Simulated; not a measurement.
# YAu: fixed spin moment

Aim: map the energy of YAu against its total spin moment, held by a constraint, beside free and non-magnetic runs and runs in a field. Methods of the runs shown: PAW.

Method: DFT, LDA, PAW with the program's default frozen-core files, scalar-relativistic.

## Step 1: The structure to begin with

Symmetry: Pm-3m, No. 221, cubic system. Conventional cell: a = 3.559 Å, b = 3.559 Å, c = 3.559 Å, α = 90.00°, β = 90.00°, γ = 90.00°. Y (site symmetry m-3m) has 8 Au at 3.08 Å as nearest neighbours. Around Au (site symmetry m-3m) lie 8 Y at 3.08 Å.

Coordinates:

```
CELL_PARAMETERS angstrom
3.55900 0.00000 0.00000
0.00000 3.55900 0.00000
0.00000 0.00000 3.55900
ATOMIC_POSITIONS crystal
Y 0.50000 0.50000 0.50000
Au 0.00000 0.00000 0.00000
```

Atoms are numbered in the order of the input: Y1, Au2.

## Step 2: Free moments from the typed start, PAW

Contents of input.yaml:

```yaml
crystal:
  lattice:
    - [3.559, 0.0, 0.0]
    - [0.0, 3.559, 0.0]
    - [0.0, 0.0, 3.559]
  atoms:
    - { symbol: "Y", position: [0.5, 0.5, 0.5], spin: 0.6 }
    - { symbol: Au, position: [0.0, 0.0, 0.0] }
magnetization:
  spin_polarized: true
kpoints:
  mp_grid: { grid: [9, 9, 9] }
scf:
  occupations: { method: fermi_dirac, width: 0.08 }
  lower_state_search: "off"
hamiltonian:
  xc: lda
  pseudopotentials: { kind: paw }
output:
  forces: true
  stress: true
  eigenvalues: true
  populations: true
  dos: { projected: true, de: 0.1, e_range: [-8, 5] }
  write_density: true
  write_potential: true
  elf: true
  volumetric_format: npy
```

Command:

```console
dft run input.yaml --threads 1 --pin off --max-ram 3072MiB --backend cpu --events-out ev --progress --plain --runs-dir out
```

Standard output:

```text
Engine: dft
Pseudopotentials: kind: paw
Pseudopotential: Y, paw, valence charge 11, recommended cutoff 420 eV (normal)
Pseudopotential: Au, paw, valence charge 19, recommended cutoff 420 eV (normal)
Functional definition: SPW92
  exchange = slater_x
  correlation = pw_c
Crystal: 2 atoms, lattice volume = 45.080 Å³
Basis set: ecut = 420 eV, 895 PW (Γ)
Bands: 20, of which v1, the nominal top of the filled ones, is band 15 counted from 1 (14 counted from 0)
Symmetry: 48 space group operations
Space group: Pm-3m (ITA 221), of the structure as read, at distance tolerance 3.6e-5 Å
Magnetic group: BNS 221.92 (UNI 1594), of the structure as read, at distance tolerance 3.6e-5 Å
k-points: 35 of 729
Non-local potential: Y, projectors of the file, l = 0: 3, l = 1: 2, l = 2: 2, l = 3: 1
Non-local potential: Au, projectors of the file, l = 0: 3, l = 1: 2, l = 2: 2, l = 3: 1
PAW form: soft (Blöchl's): semilocal exchange-correlation on the pseudo side does not see the compensation charge
PAW frozen core: Y, regenerated for the run's functional, and the local potential with it (the file was generated under x = pbe(κ = 0.804, μ = 0.2195149727645171), c = pbe(β = 0.06672455060314922))
PAW frozen core: Au, regenerated for the run's functional, and the local potential with it (the file was generated under x = pbe(κ = 0.804, μ = 0.2195149727645171), c = pbe(β = 0.06672455060314922))
PAW one-centre angular grid: Y, 590 points (default); XC on 64 Gauss nodes
PAW one-centre angular grid: Au, 590 points (default); XC on 64 Gauss nodes
Initial density: superposition of atomic densities (chi_scale 0.1, normalization cell, long waves kept (reshape's long-wave potential 0.00 eV rms))
Starting moments: Σ|m| = 0.6 μB on 1 of 2 sites
Initial wavefunctions: pseudopotential atomic-orbital guess
Functional: x = slater, c = lda
SCF iter   1: F=—  HF=-16620.047658 eV  |F-HF|=—  |Δ(HF+E_count)|=         —  Δρ=1.39e-1 (↑1.32e-1 ↓1.39e-1)  dr2=6.36e1  dr2_m=7.54e-2  M=0.245 μB ∫|m|=0.257 μB  β_m=0.30  ethr=3.10e-3  ⟨swp⟩=4.8  Hψ=5573  notcnv=0
preconditioner: auto → Kerker (q_TF=auto, 2.549 Å⁻¹)  [metal: Δε(μ)=0.019 eV  Ē_g=4.644 eV  σ=0.080 eV  W_gap=0.06  n_scr=18 (ndim 8)  ℏωp=20.7 eV  f_vac=0.000  D(μ)=4.04/eV (n_scr^D=56)]
spin=Collinear: Kerker preconditioning applied to the charge; magnetization (m = ρ↑ − ρ↓) channel mixes plain (no charge-response kernel on spin).
SCF iter   2: F=—  HF=-16612.716811 eV  |F-HF|=—  |Δ(HF+E_count)|=    7.33e0  Δρ=3.33e-2 (↑2.71e-2 ↓3.33e-2)  dr2=2.52e0  dr2_m=5.08e-2  M=0.125 μB ∫|m|=0.134 μB  β_m=0.30  ethr=3.10e-3  ⟨swp⟩=3.0  Hψ=3568  notcnv=0
SCF iter   3: F=—  HF=-16612.313084 eV  |F-HF|=—  |Δ(HF+E_count)|=   4.04e-1  Δρ=1.74e-2 (↑1.31e-2 ↓1.74e-2)  dr2=3.67e-1  dr2_m=2.84e-2  M=0.080 μB ∫|m|=0.088 μB  β_m=0.30  ethr=3.10e-3  ⟨swp⟩=2.1  Hψ=2366  notcnv=0
SCF iter   4: F=—  HF=-16612.362279 eV  |F-HF|=—  |Δ(HF+E_count)|=   4.92e-2  Δρ=1.35e-2 (↑1.35e-2 ↓1.16e-2)  dr2=2.88e-1  dr2_m=1.62e-2  M=0.044 μB ∫|m|=0.051 μB  β_m=0.30  ethr=1.22e-3  ⟨swp⟩=2.8  Hψ=2966  notcnv=0
SCF iter   5: F=—  HF=-16612.299670 eV  |F-HF|=—  |Δ(HF+E_count)|=   6.26e-2  Δρ=5.62e-3 (↑5.62e-3 ↓4.55e-3)  dr2=1.42e-2  dr2_m=8.26e-3  M=0.037 μB ∫|m|=0.043 μB  β_m=0.30  ethr=9.61e-4  ⟨swp⟩=2.6  Hψ=2559  notcnv=0
SCF iter   6: F=—  HF=-16612.298057 eV  |F-HF|=—  |Δ(HF+E_count)|=   1.61e-3  Δρ=3.33e-3 (↑3.33e-3 ↓3.24e-3)  dr2=3.82e-4  dr2_m=4.30e-3  M=0.030 μB ∫|m|=0.034 μB  β_m=0.30  ethr=4.74e-5  ⟨swp⟩=2.0  Hψ=1877  notcnv=0
Mixer restart at iter 6: flushing history
spin-set hold released at iteration 6 (site moments contracting): the magnetisation degrees of freedom join the quasi-Newton model from the next iteration; the mixer history was flushed
SCF iter   7: F=—  HF=-16612.299048 eV  |F-HF|=—  |Δ(HF+E_count)|=   9.92e-4  Δρ=2.43e-3 (↑2.43e-3 ↓2.35e-3)  dr2=2.22e-4  dr2_m=2.26e-3  M=0.023 μB ∫|m|=0.027 μB  β_m=0.65  ethr=1.27e-6  ⟨swp⟩=1.7  Hψ=1781  notcnv=0
SCF iter   8: F=—  HF=-16612.300352 eV  |F-HF|=—  |Δ(HF+E_count)|=   1.30e-3  Δρ=1.80e-4 (↑1.50e-4 ↓1.80e-4)  dr2=1.49e-5  dr2_m=7.43e-6  M=0.004 μB ∫|m|=0.005 μB  β_m=0.68  ethr=7.40e-7  ⟨swp⟩=2.6  Hψ=2489  notcnv=0
SCF iter   9: F=—  HF=-16612.300368 eV  |F-HF|=—  |Δ(HF+E_count)|=   1.59e-5  Δρ=7.84e-5 (↑7.42e-5 ↓7.84e-5)  dr2=3.75e-6  dr2_m=1.41e-6  M=0.002 μB ∫|m|=0.002 μB  β_m=0.84  ethr=4.98e-8  ⟨swp⟩=1.6  Hψ=1673  notcnv=0
SCF iter  10: F=—  HF=-16612.300372 eV  |F-HF|=—  |Δ(HF+E_count)|=   4.38e-6  Δρ=8.43e-6 (↑7.05e-6 ↓8.43e-6)  dr2=1.62e-7  dr2_m=3.69e-9  M=-0.000 μB ∫|m|=0.000 μB  β_m=0.92  ethr=1.25e-8  ⟨swp⟩=2.2  Hψ=1952  notcnv=0
iter 11 did not close the SCF: its close was put off for a magnetic moment that had not settled (scf_convergence_deferred on its scf_iter line)
SCF iter  11: F=-16612.300372 eV  HF=-16612.300372 eV  |F-HF|=1.36e-9  |Δ(HF+E_count)|=   1.28e-8  Δρ=2.02e-6 (↑1.67e-6 ↓2.02e-6)  dr2=5.24e-9  dr2_m=6.96e-10  M=-0.000 μB ∫|m|=0.000 μB  β_m=0.96  ethr=3.33e-10  ⟨swp⟩=7.3  Hψ=7360  notcnv=0
SCF iter  12: F=-16612.300372 eV  HF=-16612.300372 eV  |F-HF|=6.91e-11  |Δ(HF+E_count)|=  7.64e-10  Δρ=4.70e-7 (↑4.70e-7 ↓1.84e-7)  dr2=1.29e-10  dr2_m=1.94e-11  M=-0.000 μB ∫|m|=0.000 μB  ethr=1.75e-11  ⟨swp⟩=4.9  Hψ=6653  notcnv=0
WARN: the starting moments were not kept: the SCF closed with an absolute magnetisation of 6.4e-6 μB, where they sum to 0.6 μB in size (1 site). That is at most 0.1 of that sum. Measured as dr2_m measures the in/out step, that magnetisation stands 2.4e-12 eV from none, at or under the dr2_threshold of 1.0e-7 eV: it is no larger than a step whose dr2_m would equal this threshold. The system may hold no moment; this SCF shows only that its start led to no more than that. To try another start: raise the starting moments (crystal.atoms[].spin, magnetization.per_species, magnetization.initial_magnetization, or on a non-collinear deck that types none of these the spinor_matrix: blocks that start its atoms; where the total moment is fixed, keep their sum and leave initial_magnetization as it is; typed ones take the place of any that the run laid by itself, positive ones on a crystal's lanthanoids without a Hubbard term where scf.initial_density.shell_occupations: [] is typed) or, if the notice of its spin-set hold's release reads "site moments contracting" or "site moments show no strong build", lengthen the hold (scf.mixing.spin_hold: { on: { confirm: 4 } }). Each may lead to a state that holds a moment. A second SCF, from the converged charge density, with the starting moments and any scf.initial_density.shell_occupations laid on it anew, would have followed, and was not run: the deck does not ask for one (magnetization.retry_lost_moments is false, the default). To let it run, set magnetization.retry_lost_moments: true and run the deck again, where that key's refused combinations let it; where memory then withholds it, that run's warning says so.
SCF 1 converged in 12 iterations: F = -16612.300372 eV  dr2 = 1.29e-10
SCF converged after 12 iterations
Magnetization: -0.0000 μB (15.0000 up, 15.0000 down)
Absolute magnetization: 0.0000 μB (∫|ρ↑−ρ↓|, with the PAW one-centre terms)
Spin contamination: 0.0000 ħ² per cell (⟨S²⟩ above its minimum at these occupations)
Per-site moments (μB) at R_I (Å): [(-1.5446415033416915e-6, 1.271401069978387), (8.961704777628194e-9, 1.271401069978387)]
Free energy (F): -16612.300372 eV
Harris-Foulkes:  -16612.300372 eV  (|F-HF|=6.91e-11)
Internal energy: -16612.273359 eV  (E = F + TS)
E sigma→0 (E₀):  -16612.286865 eV
Entropy (-TS):   -0.027013 eV (-13.507 meV/atom)
Fermi energy:    14.816562 eV
--- Per-component energies (eV) ---
  E_band       = -394.473190
  E_kinetic    = 910.907954
  E_local      = -2790.185391  (includes V_loc(G=0)·N_el)
  E_nonlocal   = 131.800703
  E_hartree    = 1125.522148
  E_xc         = -399.968887
  E_vxc        = -475.554180  (∫ρ·V_xc dr)
  E_paw        = -12146.482528  (= ΣΔE_a)
  E_vpaw       = -422.488441  (= ΣTr[D̂ρ^β])
  E_aug_tail   = 0.001280  (compensation charges beyond the density's cutoff)
  E_ewald      = -3444.720942
  E_core_change = 0.852303  (= ΣΔE_core)
  E_smearing   = -0.027013  (= −TS)
  E_closure    = 0.000000  (closes the sum)
  Σ components = -16612.300372   (vs F -16612.300372, Δ=0.00e0)
--- Forces (eV/Å), atoms counted from 1 ---
  atom   1  Y      0.00000000    -0.00000000     0.00000000
  atom   2  Au    -0.00000000     0.00000000    -0.00000000
  max |Σ_I F_I| component: 1.75e-29 eV/Å
--- Stress (GPa, compression-positive) ---
       -3.582298       0.000000       0.000000
        0.000000      -3.582298       0.000000
        0.000000       0.000000      -3.582298
  P = ⅓ Tr σ = -3.5823 GPa (-35.823 kbar)
--- Band table (eV; the first three rows and the last of 70) ---
  k-point 0 ↑: bands = ["-91.4207", "-42.7010", "-42.7010", "-42.7010", "-28.0101", "-7.9041", "-7.9041", "-7.9041", "7.2482", "9.1766", "9.1766", "10.4138", "10.4138", "10.4138", "15.7411", "15.7411", "19.3259", "19.3259", "19.3259", "20.5327"]
  k-point 1 ↑: bands = ["-91.4206", "-42.7019", "-42.7010", "-42.7010", "-28.0069", "-7.9494", "-7.9014", "-7.9014", "7.4519", "9.2240", "9.2830", "10.3933", "10.3933", "10.4325", "15.6369", "15.7333", "18.4475", "18.4475", "19.2609", "19.7790"]
  k-point 2 ↑: bands = ["-91.4206", "-42.7042", "-42.7008", "-42.7008", "-27.9989", "-8.0620", "-7.8946", "-7.8946", "8.0231", "9.3498", "9.5782", "10.3435", "10.3435", "10.4807", "15.3237", "15.3683", "17.4043", "17.4043", "18.9601", "19.0976"]
  k-point 34 ↓: bands = ["-91.4204", "-42.7072", "-42.7072", "-42.7072", "-27.9377", "-8.1700", "-8.1700", "-8.1694", "9.7799", "9.8478", "9.8478", "11.0373", "11.0373", "12.5059", "13.2833", "13.2833", "15.5842", "19.7629", "19.7629", "21.1048"]
--- Löwdin populations: 2 sites ---
  site symbol       q [e]    m [muB]
     0      Y     11.1006    -0.0000
     1     Au     18.6572     0.0000
  spilling = 0.008073 (of n_electrons = 30.000000)
```

It took 5.4 s on 1 thread of Arm Neoverse V1, shared host; peak memory 0.32 GiB.

In short: total moment 0.00 μB; site moments Y1 0.00, Au2 0.00 μB; pressure -3.58 GPa; no gap.

States per cell, counted by energy window (eV from the Fermi level, on a grid of 0.10 eV):

```csv
from,to,total,Au 5d,Y 4d,Au 6s,Y 5s
-8,-7,0.04,0.00,0.00,0.02,0.02
-7,-6,0.27,0.02,0.01,0.12,0.11
-6,-5,3.51,2.51,0.39,0.37,0.19
-5,-4,6.51,5.92,0.36,0.14,0.05
-4,-3,1.39,0.82,0.19,0.27,0.08
-3,-2,0.33,0.10,0.12,0.09,0.02
-2,-1,0.55,0.06,0.30,0.03,0.12
-1,0,1.35,0.11,0.79,0.04,0.23
0,1,2.05,0.14,1.58,0.04,0.03
1,2,1.57,0.06,1.30,0.05,0.06
2,3,1.60,0.06,1.21,0.08,0.11
```

Density in a lattice plane of the grid's cell (edges 3.56 and 3.56 Å, at 0.000 of the third edge), which holds Au.

Ten even steps from ' ' (0.08 e/Å³) to '@' (15.16 e/Å³):
```
%%%%**++--..                          ..--++**%%
****++--::..                          ..::--++**
====--::..                              ..::--==
::::....                                  ....::
..                                              
                                                
                                                
                                                
                                                
                                                
                                                
                                                
                                                
                                                
..                                              
::::....                                  ....::
====--::..                              ..::--==
****++--::..                          ..::--++**
%%%%**++--..                          ..--++**%%
@@@@##++--::..                      ..::--++##@@
```
Columns run along the first of these edges and rows up along the second, over one cell in 24 and 20 even steps from the bottom left corner. Atoms in the plane (fractional): Au at (0.00, 0.00).

ELF in the same plane.

Ten even steps from ' ' (0.08) to '@' (0.80):
```
@@%%####**++==----::::::::::::::----==++**####%%
######**++++==------::::::::::------==++++**####
******++++==----------::::::----------==++++****
++++++====------------::::::------------====++++
========--------------::::::--------------======
--------------------::::::::::------------------
------------------::..........::----------------
::::::----------::....      ....::----------::::
::::::::::::::::....          ....::::::::::::::
::::::::::::::::..              ..::::::::::::::
::::::::::::::::....          ....::::::::::::::
::::::----------::....      ....::----------::::
------------------::..........::----------------
--------------------::::::::::------------------
========--------------::::::--------------======
++++++====------------::::::------------====++++
******++++==----------::::::----------==++++****
######**++++==------::::::::::------==++++**####
@@%%####**++==----::::::::::::::----==++**####%%
@@@@%%##**++==----::::::::::::::----==++**##%%@@
```
Columns run along the first of these edges and rows up along the second, over one cell in 24 and 20 even steps from the bottom left corner. Atoms in the plane (fractional): Au at (0.00, 0.00).

Both are smooth fields of the valence electrons: close to the nuclei they are not physical.

[end of part 1 of 4]
